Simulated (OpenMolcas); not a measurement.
**Re⁴⁺ among point charges: CASSCF and CASPT2 levels and susceptibility**

How does a field of 5 point charges split the states of Re⁴⁺, and what χT follows?

The numbers are computed with OpenMolcas 26.06 (state-averaged CASSCF and CASPT2, spin-orbit coupling by RASSI with atomic mean-field integrals), except any that are marked as measured or tabulated.

### 1 Starting point

| Property | Result |
| --- | --- |
| Species | Re⁴⁺ (rhenium, Z = 75, 71 electrons) |
| Basis | ANO-RCC-VTZP [8s7p5d3f2g1h], 104 functions |
| Scalar Hamiltonian | DKH2, point nucleus |
| Inactive shells | 1s 2s 2p 3s 3p 3d 4s 4p 4d 4f 5s 5p |
| Active space | 3 electrons in 5 orbitals (5d) |
| Some configurations of this space | 5d3 |
| Orbitals | optimised for each spin and parity, averaged over all roots |

The outer shells:

5d3
```
5d [↑ ][↑ ][↑ ][  ][  ]
```

The ion sits among 5 point charges of -2 e arranged as a square pyramid (C4v), 1.89 Å from the ion, with the axial distance 2.079 Å.

The work runs as a chain of OpenMolcas steps in one folder; each step below is one input file. Labels, J, g values, rates, χT and fits are worked out afterwards by a script from the matrices that RASSI stores.

### 2 One- and two-electron integrals

Contents of a.inp:

```
&GATEWAY
Coord
1

Re 0.0 0.0 0.0
Basis=ANO-RCC-VTZP
Group=NoSym
NoMove
AngMom=0.0 0.0 0.0
AMFI
XField
5 Angstrom 0
1.890000 0.000000 0.000000 -2.000000
0.000000 1.890000 0.000000 -2.000000
-1.890000 0.000000 0.000000 -2.000000
0.000000 -1.890000 0.000000 -2.000000
0.000000 0.000000 2.079000 -2.000000
&SEWARD
```

Run with:

```bash
OMP_NUM_THREADS=1 MOLCAS_MEM=1689 MOLCAS_PROJECT=a pymolcas a.inp > a.log
```

Output:

```text
Basis set label: RE.ANO-RCC...8S7P5D3F2G1H.

      Electronic valence basis set:
      ------------------
      Associated Effective Charge  75.000000 au
      Associated Actual Charge     75.000000 au
      Nuclear Model: Point charge

      Shell  nPrim  nBasis  Cartesian Spherical Contaminant
         s      24       8        X
         p      21       7        X
         d      15       5                 X
         f      11       3                 X
         g       4       2                 X
         h       2       1                 X
                  Relativistic Douglas-Kroll-Hess integrals:
                    - DKH order of Hamiltonian: 2
                    - DKH order of Properties : 0
                  Atomic mean-field integrals
```

### 3 CASSCF: quartets, 10 roots

Contents of a.inp:

```
&RASSCF
FileOrb=start.orb
Symmetry=1
Spin=4
nActEl=3 0 0
Inactive=34
Ras2=5
CIRoot=10 10 1
SDav=10
CIMx=300
Iter=120 100
PrWF=0.3
OrbListing=Nothing
MaxOrb=0
>>> COPY $Project.JobIph JOB001
```

start.orb holds the contracted functions of the basis, ordered by shell, or the orbitals of the step before.

Output (excerpt; [...] marks lines left out):

```text
[...]
      Number of active orbitals                  5
[...]
      Spin quantum number                      1.5
[...]
      Active orbitals                            5
[...]
      Number of CSFs                            10
      Number of root(s) required                10
[...]
      Convergence after 14 iterations
[...]
      Natural orbitals and occupation numbers for root  1
      sym 1:   0.019763   0.980237   1.000000   0.980237   0.019763
      Natural orbitals and occupation numbers for root  2
      sym 1:   1.000000   0.026318   0.973682   0.973682   0.026318
      Natural orbitals and occupation numbers for root  3
      sym 1:   0.973682   0.973682   1.000000   0.026318   0.026318
::    RASSCF root number  1 Total energy: -16684.54760648
::    RASSCF root number  2 Total energy: -16684.51886420
::    RASSCF root number  3 Total energy: -16684.51886420
[...]
::    RASSCF root number  7 Total energy: -16684.41081636
::    RASSCF root number  8 Total energy: -16684.38117310
::    RASSCF root number  9 Total energy: -16684.31478629
::    RASSCF root number 10 Total energy: -16684.31478629
```

### 4 Reference wave functions, doublets, 40 roots

Contents of a.inp:

```
&RASSCF
FileOrb=start.orb
Symmetry=1
Spin=2
nActEl=3 0 0
Inactive=34
Ras2=5
CIRoot=40 40 1
SDav=40
CIMx=300
Iter=120 100
PrWF=0.3
OrbListing=Nothing
MaxOrb=0
>>> COPY $Project.JobIph JOB002
```

Run with:

```bash
OMP_NUM_THREADS=1 MOLCAS_MEM=1689 MOLCAS_PROJECT=a pymolcas a.inp > a.log
```

Output (excerpt; [...] marks lines left out):

```text
[...]
      Number of active orbitals                  5
[...]
      Spin quantum number                      0.5
[...]
      Active orbitals                            5
[...]
      Number of CSFs                            40
      Number of root(s) required                40
[...]
      Convergence after  9 iterations
[...]
      Natural orbitals and occupation numbers for root  1
      sym 1:   0.047940   0.984929   0.959587   0.984929   0.022616
      Natural orbitals and occupation numbers for root  2
      sym 1:   1.211241   0.224819   0.775620   0.775620   0.012699
      Natural orbitals and occupation numbers for root  3
      sym 1:   0.051111   0.978845   0.965593   0.978845   0.025606
::    RASSCF root number  1 Total energy: -16684.48336742
::    RASSCF root number  2 Total energy: -16684.47893726
::    RASSCF root number  3 Total energy: -16684.47755745
[...]
::    RASSCF root number 27 Total energy: -16684.31841042
::    RASSCF root number 28 Total energy: -16684.31586881
::    RASSCF root number 29 Total energy: -16684.31586880
::    RASSCF root number 30 Total energy: -16684.30676375
```

### 5 State interaction with spin-orbit coupling

Contents of a.inp:

```
&RASSI
NrOfJobIphs=2 10 40
1 2 3 4 5 6 7 8 9 10
1 2 3 4 5 6 7 8 9 10 11 12 13 14 15 16 17 18 19 20 21 22 23 24 25 26 27
28 29 30 31 32 33 34 35 36 37 38 39 40
IphNames
JOB001
JOB002
EJob
SpinOrbit
DIPRint=1.0
SOCoupling=1000.0
Subsets=2
Property=9
'ANGMOM' 1 'ANGMOM' 2 'ANGMOM' 3 'MLTPL  1' 1 'MLTPL  1' 2 'MLTPL  1' 3
'AMFI' 1 'AMFI' 2 'AMFI' 3
SOProperty=3
'ANGMOM' 1 'ANGMOM' 2 'ANGMOM' 3
```

Output:

```text
SPIN-FREE ENERGIES:
  (Shifted by EMIN (a.u.) =     -16684.5476064771)

 SF State       Relative EMIN(au)   Rel lowest level(eV)    D:o, cm**(-1)      L_eff

     1             0.0000000000        0.0000000000              0.0000         1.8
     2             0.0287422751        0.7821171483           6308.2002         2.7
     3             0.0287422751        0.7821171483           6308.2002         2.7
    11             0.0642390615        1.7480339155          14098.8443         4.0
     4             0.0669891186        1.8228667809          14702.4121         2.7
    12             0.0686692129        1.8685844766          15071.1502         2.7
    13             0.0700490238        1.9061310427          15373.9837         3.3
    14             0.0727371856        1.9792796530          15963.9670         3.6
    15             0.0727371856        1.9792796530          15963.9670         3.6
    16             0.0811981242        2.2095135198          17820.9284         3.0
    17             0.0811981242        2.2095135198          17820.9284         3.0
    18             0.0903302617        2.4580116397          19825.2009         4.1
    19             0.0963825249        2.6227021137          21153.5191         3.3
     5             0.0970232413        2.6401368943          21294.1401         2.6
     6             0.0970232413        2.6401368943          21294.1401         2.6
    20             0.1037981784        2.8244923228          22781.0669         3.8
    21             0.1037981784        2.8244923228          22781.0669         3.8
    22             0.1150391455        3.1303746227          25248.1741         2.8
    23             0.1150391488        3.1303747112          25248.1748         2.8
    24             0.1335652365        3.6344952390          29314.1810         3.3
     7             0.1367901185        3.7222487481          30021.9608         2.7
    25             0.1381384929        3.7589398854          30317.8948         3.2
    26             0.1430560959        3.8927546805          31397.1839         3.3
    27             0.1519485087        4.1347295600          33348.8429         3.7
    28             0.1626133691        4.4249351966          35689.5092         3.3
    29             0.1626133712        4.4249352516          35689.5097         3.3
     8             0.1664333730        4.5288827975          36527.9032         2.2
    30             0.1760847737        4.7915107882          38646.1408         3.7
    31             0.1760847752        4.7915108296          38646.1411         3.7
    32             0.1820189819        4.9529888213          39948.5490         4.0
    33             0.1898350469        5.1656747846          41663.9769         2.4
    34             0.1912973901        5.2054671688          41984.9242         2.4
    35             0.2140506118        5.8246138749          46978.6791         4.4
    36             0.2169558323        5.9036689509          47616.3013         2.8
    37             0.2291960563        6.2367424147          50302.7200         3.6
    38             0.2317376718        6.3059032938          50860.5401         3.6
    39             0.2317376718        6.3059032938          50860.5401         3.6
     9             0.2328201876        6.3353600508          51098.1248         1.5
    10             0.2328201876        6.3353600508          51098.1248         1.5
    40             0.2408427241        6.5536643914          52858.8681         3.4
Eigenvalues of complex Hamiltonian:
   -----------------------------------
  (Shifted by EMIN (a.u.) =     -16684.5476064771)

 SO State       Relative EMIN(au)   Rel lowest level(eV)    D:o, cm**(-1)     J-value

     1            -0.0108410384        0.0000000000              0.0000         1.7
     2            -0.0108410384        0.0000000000              0.0000         1.7
     3            -0.0088745769        0.0535101440            431.5884         1.9
     4            -0.0088745769        0.0535101440            431.5884         1.9
     5             0.0024390133        0.3613686169           2914.6345         1.5
     6             0.0024390133        0.3613686169           2914.6345         1.5
     7             0.0182165185        0.7906964059           6377.3966         2.1
     8             0.0182165185        0.7906964059           6377.3966         2.1
     9             0.0269483796        1.0283024494           8293.8186         2.3
    10             0.0269483796        1.0283024494           8293.8186         2.3
    11             0.0326696212        1.1839853638           9549.4860         2.3
    12             0.0326696212        1.1839853638           9549.4860         2.3
    13             0.0488897714        1.6253581367          13109.3975         3.0
    14             0.0488897714        1.6253581367          13109.3975         3.0
    15             0.0511386285        1.6865526550          13602.9645         2.5
    16             0.0511386285        1.6865526550          13602.9645         2.5
    17             0.0539719898        1.7636523439          14224.8155         3.0
    18             0.0539719898        1.7636523439          14224.8155         3.0
    19             0.0581141893        1.8763673358          15133.9232         2.6
    20             0.0581141893        1.8763673358          15133.9232         2.6
    21             0.0679326147        2.1435403023          17288.8185         3.1
    22             0.0679326147        2.1435403023          17288.8185         3.1
    23             0.0700501297        2.2011608191          17753.5593         2.4
    24             0.0700501297        2.2011608191          17753.5593         2.4
    25             0.0746392605        2.3260374300          18760.7571         4.0
    26             0.0746392605        2.3260374300          18760.7571         4.0
    27             0.0768860089        2.3871745693          19253.8614         3.0
    28             0.0768860089        2.3871745693          19253.8614         3.0
    29             0.0814227299        2.5106250361          20249.5565         2.6
    30             0.0814227299        2.5106250361          20249.5565         2.6
    31             0.0877236807        2.6820826433          21632.4554         2.4
    32             0.0877236807        2.6820826433          21632.4554         2.4
    33             0.0877317661        2.6823026584          21634.2299         3.0
    34             0.0877317661        2.6823026584          21634.2299         3.0
    35             0.0936408807        2.8430978568          22931.1307         3.2
    36             0.0936408807        2.8430978568          22931.1307         3.2
    37             0.1003951280        3.0268902890          24413.5166         2.1
    38             0.1003951280        3.0268902890          24413.5166         2.1
    39             0.1008593149        3.0395214578          24515.3939         3.3
    40             0.1008593149        3.0395214578          24515.3939         3.3
    41             0.1037506185        3.1181978374          25149.9617         2.1
Weights of the five most important spin-orbit-free states for each spin-orbit state.

 SO State  Total energy (au)           Spin-free states, spin, and weights
 -------------------------------------------------------------------------------------------------------
    1        -0.010841       1 1.5  0.7670    2 1.5  0.0512    3 1.5  0.0512   14 0.5  0.0167   15 0.5  0.0167
    2        -0.010841       1 1.5  0.7670    2 1.5  0.0512    3 1.5  0.0512   14 0.5  0.0167   15 0.5  0.0167
    3        -0.008875       1 1.5  0.8602    3 1.5  0.0366    2 1.5  0.0366    5 1.5  0.0122    6 1.5  0.0122
    4        -0.008875       1 1.5  0.8602    3 1.5  0.0366    2 1.5  0.0366    5 1.5  0.0122    6 1.5  0.0122
    5         0.002439       3 1.5  0.3778    2 1.5  0.3778    1 1.5  0.0952   12 0.5  0.0570    4 1.5  0.0230
    6         0.002439       3 1.5  0.3778    2 1.5  0.3778    1 1.5  0.0952   12 0.5  0.0570    4 1.5  0.0230
    7         0.018217       3 1.5  0.4225    2 1.5  0.4225    1 1.5  0.0399   13 0.5  0.0294    4 1.5  0.0226
    8         0.018217       3 1.5  0.4225    2 1.5  0.4225    1 1.5  0.0399   13 0.5  0.0294    4 1.5  0.0226
    9         0.026948       2 1.5  0.4046    3 1.5  0.4046    4 1.5  0.0622    1 1.5  0.0450   11 0.5  0.0149
   10         0.026948       2 1.5  0.4046    3 1.5  0.4046    4 1.5  0.0622    1 1.5  0.0450   11 0.5  0.0149
   11         0.032670       2 1.5  0.4115    3 1.5  0.4115    1 1.5  0.0383    5 1.5  0.0296    6 1.5  0.0296
   12         0.032670       2 1.5  0.4115    3 1.5  0.4115    1 1.5  0.0383    5 1.5  0.0296    6 1.5  0.0296
```

These steps took 18 s in all on 1 thread of AMD EPYC 9R45 (Zen 5), shared host.

Spin-free states:

```
  state  degeneracy  E (cm-1)  free-ion L (%)
quartet           1         0          P (60)
quartet           2      6308          F (90)
doublet           1     14099          G (73)
quartet           1     14702         F (100)
doublet           1     15071          D (42)
doublet           1     15374          F (43)
doublet           2     15964          G (35)
doublet           2     17821          D (38)
doublet           1     19825          H (54)
doublet           1     21154          G (69)
quartet           2     21294          F (85)
doublet           2     22781          G (49)
doublet           2     25248          G (39)
doublet           1     29314          G (66)
quartet           1     30022         F (100)
doublet           1     30318          G (48)
doublet           1     31397          G (77)
doublet           1     33349          H (52)
doublet           2     35690          D (37)
quartet           1     36528          F (60)
doublet           2     38646          H (49)
doublet           1     39949          H (70)
doublet           1     41664          P (58)
doublet           1     41985          D (64)
```

With spin-orbit coupling:

```json
{"E (cm-1)": "0.0", "Degeneracy": "2", "2S+1": "4", "g": "0.10 0.10 5.04"}
{"E (cm-1)": "431.6", "Degeneracy": "2", "2S+1": "4", "g": "1.84 2.79 2.79"}
{"E (cm-1)": "2915", "Degeneracy": "2", "2S+1": "4", "g": "0.41 1.13 1.13"}
{"E (cm-1)": "6377", "Degeneracy": "2", "2S+1": "4", "g": "1.63 1.63 1.80"}
{"E (cm-1)": "8294", "Degeneracy": "2", "2S+1": "4", "g": "0.45 0.45 3.72"}
{"E (cm-1)": "9549", "Degeneracy": "2", "2S+1": "4", "g": "0.06 0.06 6.61"}
{"E (cm-1)": "13109", "Degeneracy": "2", "2S+1": "2", "g": "1.21 1.44 1.44"}
{"E (cm-1)": "13603", "Degeneracy": "2", "2S+1": "2", "g": "0.60 0.60 0.80"}
{"E (cm-1)": "14225", "Degeneracy": "2", "2S+1": "2", "g": "1.59 1.59 1.76"}
{"E (cm-1)": "15134", "Degeneracy": "2", "2S+1": "2", "g": "0.56 0.56 0.88"}
{"E (cm-1)": "17289", "Degeneracy": "2", "2S+1": "2", "g": "0.52 0.52 0.93"}
{"E (cm-1)": "17754", "Degeneracy": "2", "2S+1": "2", "g": "0.40 0.40 3.76"}
{"E (cm-1)": "18761", "Degeneracy": "2", "2S+1": "2", "g": "0.44 3.57 3.57"}
{"E (cm-1)": "19254", "Degeneracy": "2", "2S+1": "2", "g": "0.57 1.54 1.54"}
{"E (cm-1)": "20250", "Degeneracy": "2", "2S+1": "4", "g": "0.61 0.61 2.70"}
{"E (cm-1)": "21632", "Degeneracy": "2", "2S+1": "4", "g": "0.32 0.32 1.18"}
{"E (cm-1)": "21634", "Degeneracy": "2", "2S+1": "2", "g": "1.13 2.59 2.59"}
{"E (cm-1)": "22931", "Degeneracy": "2", "2S+1": "2", "g": "2.76 2.76 2.95"}
{"E (cm-1)": "24414", "Degeneracy": "2", "2S+1": "4", "g": "1.35 1.35 4.22"}
{"E (cm-1)": "24515", "Degeneracy": "2", "2S+1": "2", "g": "0.91 2.27 2.27"}
{"E (cm-1)": "25150", "Degeneracy": "2", "2S+1": "4", "g": "0.88 1.47 1.47"}
{"E (cm-1)": "26227", "Degeneracy": "2", "2S+1": "2", "g": "0.32 0.32 0.84"}
{"E (cm-1)": "26716", "Degeneracy": "2", "2S+1": "2", "g": "0.99 1.75 1.75"}
{"E (cm-1)": "27912", "Degeneracy": "2", "2S+1": "2", "g": "0.71 1.25 1.25"}
```

The table of states holds 24 of 37 computed; the rest, higher up, is left out. Principal g values are given for doublets only; a zero marks a field direction without first-order Zeeman splitting.

Powder χT (cm³ K/mol): 0.80 at 2 K, 0.80 at 5 K, 0.80 at 10 K, 0.82 at 20 K, 0.85 at 50 K, 0.90 at 100 K, 0.95 at 150 K, 0.99 at 200 K, 1.02 at 250 K, 1.04 at 300 K.

Orbitals of the lowest block (energies include the constant potential of the surroundings):

```
shell     space  energy (hartree)  mean occupation  ⟨r²⟩ (bohr²)
   1s  inactive        -2641.9185            2.000      0.000416
   2s  inactive         -462.8229            2.000       0.00679
   2p  inactive         -405.4711            6.000       0.00563
   3s  inactive         -108.7212            2.000        0.0443
   3p  inactive          -91.3940            6.000        0.0450
   3d  inactive          -70.8906           10.000        0.0377
   4s  inactive          -23.1113            2.000         0.220
   4p  inactive          -17.2928            6.000         0.248
   4d  inactive           -9.6819           10.000         0.290
   4f  inactive           -1.2093           14.000         0.401
   5s  inactive           -2.6530            2.000          1.22
   5p  inactive           -1.0318            6.000          1.58
   5d      RAS2                              3.000          3.74
```

### 6 CASPT2: IPEA 0.25, imaginary shift 0.1 (closed shells correlated: 4f 5s 5p)

Contents of a.inp:

```
>>> COPY JOB001 $Project.JobIph
&CASPT2
Multistate=10 1 2 3 4 5 6 7 8 9 10
NoMult
Frozen=23
IPEA=0.25
Imaginary=0.1
MaxIter=60
WThr=0.0 0.3 0.05
PrWF=0.5
NoMix
>>> COPY JOB002 $Project.JobIph
&CASPT2
Multistate=40 1 2 3 4 5 6 7 8 9 10 11 12 13 14 15 16 17 18 19 20 21 22
23 24 25 26 27 28 29 30 31 32 33 34 35 36 37 38 39 40
NoMult
Frozen=23
IPEA=0.25
Imaginary=0.1
MaxIter=60
WThr=0.0 0.3 0.05
PrWF=0.5
NoMix
```

Output (excerpt; [...] marks lines left out):

```text
[...]
      Active orbitals                            5
[...]
      E2 (Variational):          -1.0967601744
      Total energy:          -16685.6443666515
[...]
::    CASPT2 Root  1     Total energy: -16685.64436665
::    CASPT2 Root  2     Total energy: -16685.61227397
[...]
::    CASPT2 Root 27     Total energy: -16685.43227575
::    CASPT2 Root 28     Total energy: -16685.42504460
::    CASPT2 Root 29     Total energy: -16685.42504458
::    CASPT2 Root 30     Total energy: -16685.42275950
```

This run: 51 s of run time, 1 thread of AMD EPYC 9R45 (Zen 5), shared host.

SS-CASPT2: lowest energy less the reference's lowest, -1.0968 hartree; reference weights 0.881 to 0.917.

Spin-free states:

| state | degeneracy | E (cm-1) | free-ion L (%) |
| --- | --- | --- | --- |
| quartet | 1 | 0 | P (60) |
| quartet | 2 | 7044 | F (90) |
| doublet | 1 | 11101 | G (73) |
| doublet | 1 | 11851 | D (42) |
| doublet | 2 | 12819 | G (35) |
| doublet | 1 | 12881 | F (43) |
| doublet | 2 | 14044 | D (38) |
| quartet | 1 | 15282 | F (100) |
| doublet | 1 | 15523 | H (54) |
| doublet | 1 | 18329 | G (69) |
| doublet | 2 | 19733 | G (39) |
| doublet | 2 | 20752 | G (49) |
| quartet | 2 | 21760 | F (85) |
| doublet | 1 | 27374 | G (66) |
| doublet | 1 | 28157 | G (48) |
| doublet | 1 | 28419 | G (77) |
| doublet | 1 | 29120 | H (52) |
| quartet | 1 | 30284 | F (100) |
| doublet | 2 | 32393 | D (37) |
| doublet | 2 | 35713 | H (49) |
| quartet | 1 | 36429 | F (60) |
| doublet | 1 | 36855 | H (70) |
| doublet | 1 | 37285 | D (64) |
| doublet | 1 | 38791 | P (58) |

With spin-orbit coupling:

| E (cm-1) | Degeneracy | 2S+1 | g |
| --- | --- | --- | --- |
| 0 | 2 | 4 | 0.12 0.12 4.94 |
| 790 | 2 | 4 | 1.83 2.82 2.82 |
| 3570 | 2 | 4 | 0.06 1.20 1.20 |
| 7120 | 2 | 4 | 1.50 1.50 2.22 |
| 8940 | 2 | 4 | 1.16 1.16 2.69 |
| 10380 | 2 | 4 | 0.58 0.58 5.90 |
| 11350 | 2 | 2 | 0.19 1.87 1.87 |
| 11970 | 2 | 2 | 0.68 0.82 0.82 |
| 13270 | 2 | 2 | 1.13 1.13 3.16 |
| 13330 | 2 | 2 | 1.16 1.16 1.25 |
| 14440 | 2 | 2 | 0.56 0.56 1.31 |
| 15720 | 2 | 2 | 0.16 0.16 2.82 |
| 16270 | 2 | 2 | 0.57 4.04 4.04 |
| 18000 | 2 | 2 | 0.70 3.53 3.53 |
| 19390 | 2 | 2 | 1.15 1.15 2.54 |
| 19820 | 2 | 2 | 0.04 0.55 0.55 |
| 20240 | 2 | 2 | 1.42 2.85 2.85 |
| 21130 | 2 | 2 | 0.16 0.72 0.72 |
| 23300 | 2 | 2 | 0.29 0.29 3.76 |
| 23870 | 2 | 4 | 1.25 1.25 3.35 |
| 24130 | 2 | 2 | 1.42 2.43 2.43 |
| 24290 | 2 | 2 | 0.56 0.56 1.34 |
| 25600 | 2 | 4 | 2.14 2.14 4.47 |
| 26030 | 2 | 4 | 1.62 1.75 1.75 |

Powder χT (cm³ K/mol): 0.76 at 2 K, 0.77 at 5 K, 0.77 at 10 K, 0.78 at 20 K, 0.79 at 50 K, 0.83 at 100 K, 0.86 at 150 K, 0.89 at 200 K, 0.91 at 250 K, 0.94 at 300 K.

### 7 The methods side by side

A. CASSCF
B. SS-CASPT2, IPEA 0.25, imaginary shift 0.1 (closed shells correlated: 4f 5s 5p)

```
method  ground state  first state of that spin (cm-1)  first gap with spin-orbit (cm-1)  χT at 300 K
     A       quartet                     quartet 6308                             431.6         1.04
     B       quartet                     quartet 7044                             788.5         0.94
```

(Part 1 of 2 ends here.)
